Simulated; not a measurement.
**Mg: response to strain**

Aim: deform Mg (equal xy, yz and zx engineering shear strains of +2 %) and compute stress, forces and field gradients with LAPW, PAW and all-electron datasets made for the crystal.

Program: an electronic-structure code. Level of theory: DFT PBEsol, scalar-relativistic. These are calculated values, not measurements.

## Step 1: The structure to begin with

It takes space group Im-3m (No. 229, cubic). Conventional cell: a = 2.953 Å, b = 2.953 Å, c = 2.953 Å, α = 90.00°, β = 90.00°, γ = 90.00°. Mg (site symmetry m-3m) is surrounded by 8 Mg at 2.56 Å.

Coordinates:

```cif
data_structure
_symmetry_space_group_name_H-M 'Im-3m'
_symmetry_Int_Tables_number 229
_cell_length_a 2.9530
_cell_length_b 2.9530
_cell_length_c 2.9530
_cell_angle_alpha 90.000
_cell_angle_beta 90.000
_cell_angle_gamma 90.000
_cell_volume 25.75
loop_
_atom_site_label
_atom_site_type_symbol
_atom_site_symmetry_multiplicity
_atom_site_Wyckoff_symbol
_atom_site_fract_x
_atom_site_fract_y
_atom_site_fract_z
_atom_site_occupancy
Mg1 Mg 2 a 0.00000 0.00000 0.00000 1
```

The file gives the conventional cell by its symmetry; the runs use the cell typed in the input.

## Step 2: The deformed structure

Space group Im-3m before, R-3m after.

## Step 3: LAPW, all electrons

input.yaml reads:

```yaml
crystal:
  lattice:
    - [-1.44697, 1.4765, 1.4765]
    - [1.4765, -1.44697, 1.4765]
    - [1.4765, 1.4765, -1.44697]
  atoms:
    - { symbol: Mg, position: [0.0, 0.0, 0.0] }
kpoints:
  mp_grid: { grid: [16, 16, 16] }
  band_path:
    path:
      - [0.0, 0.0, 0.0]
      - [0.0, 0.0, 0.5]
      - [-0.5, 0.5, 0.5]
      - [-0.7448729721, 0.2551270279, 0.2551270279]
      - [0.2551270279, 0.2551270279, 0.2551270279]
      - [0.0, 0.0, 0.0]
      - [-0.5, 0.0, 0.5]
    npoints: 5
scf:
  occupations: { method: fermi_dirac, width: 0.05 }
hamiltonian:
  xc: pbesol
  pseudopotentials: { kind: all_electron, lapw: { basis_error: 0.00025 } }
output:
  forces: true
  stress: true
  eigenvalues: true
```

The run is started by

```sh
> dft run input.yaml --threads 1 --pin off --max-ram 3072MiB --backend cpu --events-out ev --progress --plain --runs-dir out
```

The program printed, shortened:

```text
LAPW: plane waves up to 7.971 Å⁻¹, error target 2.5e-4 eV per atom; small_component_spin mean_spin; Mg in spheres of 1.270 Å, 10 of its electrons in bands, Dirac shells []
[...]
Pseudopotentials: kind: all_electron
Pseudopotential: Mg, LAPW, valence charge 10, Koelling and Harmon's equation, gaussian nucleus
Functional definition: PBEsol
[...]
Crystal: 1 atoms, lattice volume = 12.872 Å³
Basis set: ecut = 242.04480590258672 eV, 111 PW (Γ), exchange–correlation at level 2
Bands: 9, of which v1, the nominal top of the filled ones, is band 5 counted from 1 (4 counted from 0)
Symmetry: 12 space group operations
Space group: R-3m (ITA 166), of the structure as read, at distance tolerance 2.3e-5 Å
k-points: 417 of 4096
[...]
SCF iter   1: F=—  HF=-5438.490373 eV  |F-HF|=—  |Δ(HF+E_count)|=         —  Δρ=1.48e-2  dr2=1.79e-2  ethr=1.79e-4  ⟨swp⟩=3.3  Hψ=29930  notcnv=0
[...]
SCF iter   5: F=-5438.472229 eV  HF=-5438.472229 eV  |F-HF|=2.77e-9  |Δ(HF+E_count)|=   3.35e-7  Δρ=2.02e-6  dr2=2.57e-10  ethr=7.61e-10  ⟨swp⟩=2.1  Hψ=9402  notcnv=0
[...]
NSCF: frozen V_eff on 31 k-points
SCF converged after 5 iterations
Free energy (F): -5438.472229 eV
[...]
E sigma→0 (E₀):  -5438.471123 eV
Entropy (-TS):   -0.002213 eV (-2.213 meV/atom)
Fermi energy:    11.384407 eV
[...]
--- Forces (eV/Å), atoms counted from 1 ---
  atom   1  Mg    -0.00000000    -0.00000000     0.00000000
[...]
--- Stress (GPa, compression-positive) ---
       60.219785      -2.344106      -2.344106
       -2.344106      60.219785      -2.344106
       -2.344106      -2.344106      60.219785
  P = ⅓ Tr σ = 60.2198 GPa (602.198 kbar)
--- Band table (eV; the first three rows and the last of 417) ---
  k-point 0: bands = ["-63.9019", "-30.7114", "-30.7066", "-30.7066", "1.5556", "28.5261", "28.5261", "29.0580", "31.7013"]
[...]
```

It took 15 s on 1 thread of Arm Neoverse V1, shared host; peak memory 0.37 GiB.

Result: pressure 60.22 GPa; no gap.

## Step 4: PAW with frozen cores

input.yaml reads:

```yaml
crystal:
  lattice:
    - [-1.44697, 1.4765, 1.4765]
    - [1.4765, -1.44697, 1.4765]
    - [1.4765, 1.4765, -1.44697]
  atoms:
    - { symbol: Mg, position: [0.0, 0.0, 0.0] }
kpoints:
  mp_grid: { grid: [16, 16, 16] }
scf:
  occupations: { method: fermi_dirac, width: 0.05 }
hamiltonian:
  xc: pbesol
  pseudopotentials: { kind: paw }
output:
  forces: true
  stress: true
  eigenvalues: true
  efg: { contact_densities: true }
  write_density: true
  write_potential: true
  elf: true
  volumetric_format: npy
```

The run is started by

```sh
> dft run input.yaml --threads 1 --pin off --max-ram 3072MiB --backend cpu --events-out ev --progress --plain --runs-dir out
```

The program printed, shortened:

```text
[...]
Pseudopotentials: kind: paw
Pseudopotential: Mg, paw, valence charge 10, recommended cutoff 420 eV (normal)
[... 1 set-up line as earlier in the session ...]
[...]
Crystal: 1 atoms, lattice volume = 12.872 Å³
Basis set: ecut = 420 eV, 243 PW (Γ), exchange–correlation on 36×36×36 points (8 copies of the dense FFT grid, shifted against one another)
Bands: 9, of which v1, the nominal top of the filled ones, is band 5 counted from 1 (4 counted from 0)
[... 2 set-up lines as earlier in the session ...]
k-points: 417 of 4096
[...]
SCF iter   1: F=—  HF=-1910.876483 eV  |F-HF|=—  |Δ(HF+E_count)|=         —  Δρ=3.36e-3  dr2=4.76e-4  ethr=1.77e-3  ⟨swp⟩=5.2  Hψ=25962  notcnv=0
[...]
SCF iter   6: F=-1910.875701 eV  HF=-1910.875701 eV  |F-HF|=4.55e-13  |Δ(HF+E_count)|=  1.03e-10  Δρ=8.92e-8  dr2=3.69e-13  ethr=1.00e-12  ⟨swp⟩=4.0  Hψ=15912  notcnv=0
[...]
SCF converged after 6 iterations
Free energy (F): -1910.875701 eV
[...]
E sigma→0 (E₀):  -1910.874592 eV
Entropy (-TS):   -0.002218 eV (-2.218 meV/atom)
Fermi energy:    11.852098 eV
[...]
--- Forces (eV/Å), atoms counted from 1 ---
  atom   1  Mg    -0.00000000    -0.00000000     0.00000000
[...]
--- Stress (GPa, compression-positive) ---
       60.223620      -2.341842      -2.341842
       -2.341842      60.223620      -2.341842
       -2.341842      -2.341842      60.223620
  P = ⅓ Tr σ = 60.2236 GPa (602.236 kbar)
--- PAW observables at the nuclei: V_zz in 10²¹ V/m², potentials from the cell's mean, atoms counted from 1 ---
  atom   1  Mg V_zz =    -0.024097   η = 0.0000   by run symmetry: allowed
            electrostatic potential = -1105.448804 V   contact ρ = 7768.216831 e/Å³
--- Band table (eV; the first three rows and the last of 417) ---
  k-point 0: bands = ["-63.3858", "-30.1858", "-30.1813", "-30.1813", "2.0218", "29.0303", "29.0303", "29.5633", "32.1979"]
[...]
```

Run time: 4.8 s. Hardware: 1 thread of Arm Neoverse V1, shared host; peak memory 0.32 GiB.

Result: pressure 60.22 GPa; no gap; Vzz Mg -0.02 (η = 0.00) (10²¹ V/m²).

The fields are shown in the conventional cell of this run's space group, carried over from its grid by interpolation.

Density in a lattice plane of the grid's cell (edges 4.13 and 2.61 Å, at 0.000 of the third edge), which holds Mg.

Ten even steps from '0' (0.18 e/Å³) to '9' (31.39 e/Å³):
```
752000000000000000000025
210000000000000000000001
000000000000000000000000
000000000000000000000000
000000000000000000000000
000000000000000000000000
000000000000000000000000
000000000000000000000000
000000000000000000000000
210000000000000000000001
752000000000000000000025
974100000000000000000147
```
Columns run along the first of these edges and rows up along the second, over one cell in 24 and 12 even steps from the bottom left corner. Atoms in the plane (fractional): Mg at (0.00, 0.00).

ELF in the same plane.

Ten even steps from '0' (0.09) to '9' (0.66):
```
335410268999999986201453
554200379988788997300245
321002689876667898620012
000136899865556899863100
223579999765556799997532
556899999865456899999865
223579999765556799997532
000136899865556899863100
321002689876667898620012
554200379988788997300245
335410268999999986201453
124420158999999985102442
```
Columns run along the first of these edges and rows up along the second, over one cell in 24 and 12 even steps from the bottom left corner. Atoms in the plane (fractional): Mg at (0.00, 0.00).

Both are smooth fields of the valence electrons: close to the nuclei they are not physical.

The highest ELF values outside the cores: 0.66 between the atoms, 1.6 Å from Mg.

## Step 5: All-electron PAW on datasets made for the crystal

input.yaml: that of step 4 with these lines changed.

```diff
@@ -13,3 +13,3 @@
   xc: pbesol
-  pseudopotentials: { kind: paw }
+  pseudopotentials: { kind: all_electron, datasets: crystal }
 output:
@@ -19,5 +19 @@
   efg: { contact_densities: true }
-  write_density: true
-  write_potential: true
-  elf: true
-  volumetric_format: npy
```

The run is started by

```sh
> dft run input.yaml --threads 1 --pin off --max-ram 3072MiB --backend cpu --events-out ev --progress --plain --runs-dir out
```

The program printed, shortened:

```text
[...]
[... 1 set-up line as earlier in the session ...]
Pseudopotential: Mg, paw, valence charge 10, recommended cutoff 160 eV (normal), Koelling and Harmon's equation, gaussian nucleus
[... 1 set-up line as earlier in the session ...]
[...]
Crystal: 1 atoms, lattice volume = 12.872 Å³
Basis set: ecut = 160 eV, 55 PW (Γ), exchange–correlation on 24×24×24 points (8 copies of the dense FFT grid, shifted against one another)
Bands: 5, of which v1, the nominal top of the filled ones, is band 1 counted from 1 (0 counted from 0)
[... 2 set-up lines as earlier in the session ...]
k-points: 417 of 4096
[...]
SCF iter   1: F=—  HF=-5438.467129 eV  |F-HF|=—  |Δ(HF+E_count)|=         —  Δρ=2.14e-2  dr2=5.84e-2  ethr=2.85e-3  ⟨swp⟩=3.1  Hψ=13122  notcnv=0
[...]
Fermi energy:    11.384438 eV
[...]
  The terms above E_closure are by the made datasets' own strengths, without shells solved beside the bands.
--- Forces (eV/Å), atoms counted from 1 ---
  atom   1  Mg     0.00000000     0.00000000     0.00000000
[...]
--- Stress (GPa, compression-positive) ---
       60.220302      -2.344045      -2.344045
       -2.344045      60.220302      -2.344045
       -2.344045      -2.344045      60.220302
  P = ⅓ Tr σ = 60.2203 GPa (602.203 kbar)
  It holds what live shells' own plane waves past their cutoff add
--- PAW observables at the nuclei: V_zz in 10²¹ V/m², potentials from the cell's mean, atoms counted from 1 ---
  atom   1  Mg V_zz =    -0.010200   η = 0.0000   by run symmetry: allowed
            electrostatic potential = -1104.322306 V   contact ρ = 7772.450787 e/Å³
--- Band table (eV; the first three rows and the last of 417) ---
  k-point 0: bands = ["1.5556", "28.5264", "28.5264"]
[...]
```

Wall time 5.4 s (1 thread of Arm Neoverse V1, shared host); peak memory 0.29 GiB.

This run gives: pressure 60.22 GPa; no gap.

## Step 6: Stress and forces compared

Stress (GPa, compression positive):

| method | xx | yy | zz | yz | xz | xy |
| --- | --- | --- | --- | --- | --- | --- |
| LAPW | 60.22 | 60.22 | 60.22 | -2.34 | -2.34 | -2.34 |
| PAW | 60.22 | 60.22 | 60.22 | -2.34 | -2.34 | -2.34 |
| crystal datasets | 60.22 | 60.22 | 60.22 | -2.34 | -2.34 | -2.34 |

```
          method  pressure (GPa)  Vzz Mg (10²¹ V/m²)  SCF cycles, all passes
            LAPW           60.22                   –                       5
             PAW           60.22               -0.02                       6
crystal datasets           60.22               -0.01                       6
```

## Step 7: Results

| quantity | value |
| --- | --- |
| pressure | LAPW 60.22, PAW 60.22, crystal datasets 60.22 GPa |
| largest shear or deviatoric stress (LAPW) | 2.34 GPa |

**Reading.** The largest part of the stress beyond the pressure is 2.34 GPa in size. No run of the undeformed cell stands beside it, so the pressure holds what the given cell had before the change. PAW: stress within 0.01 GPa of LAPW. Crystal datasets: stress within 0.01 GPa of LAPW.
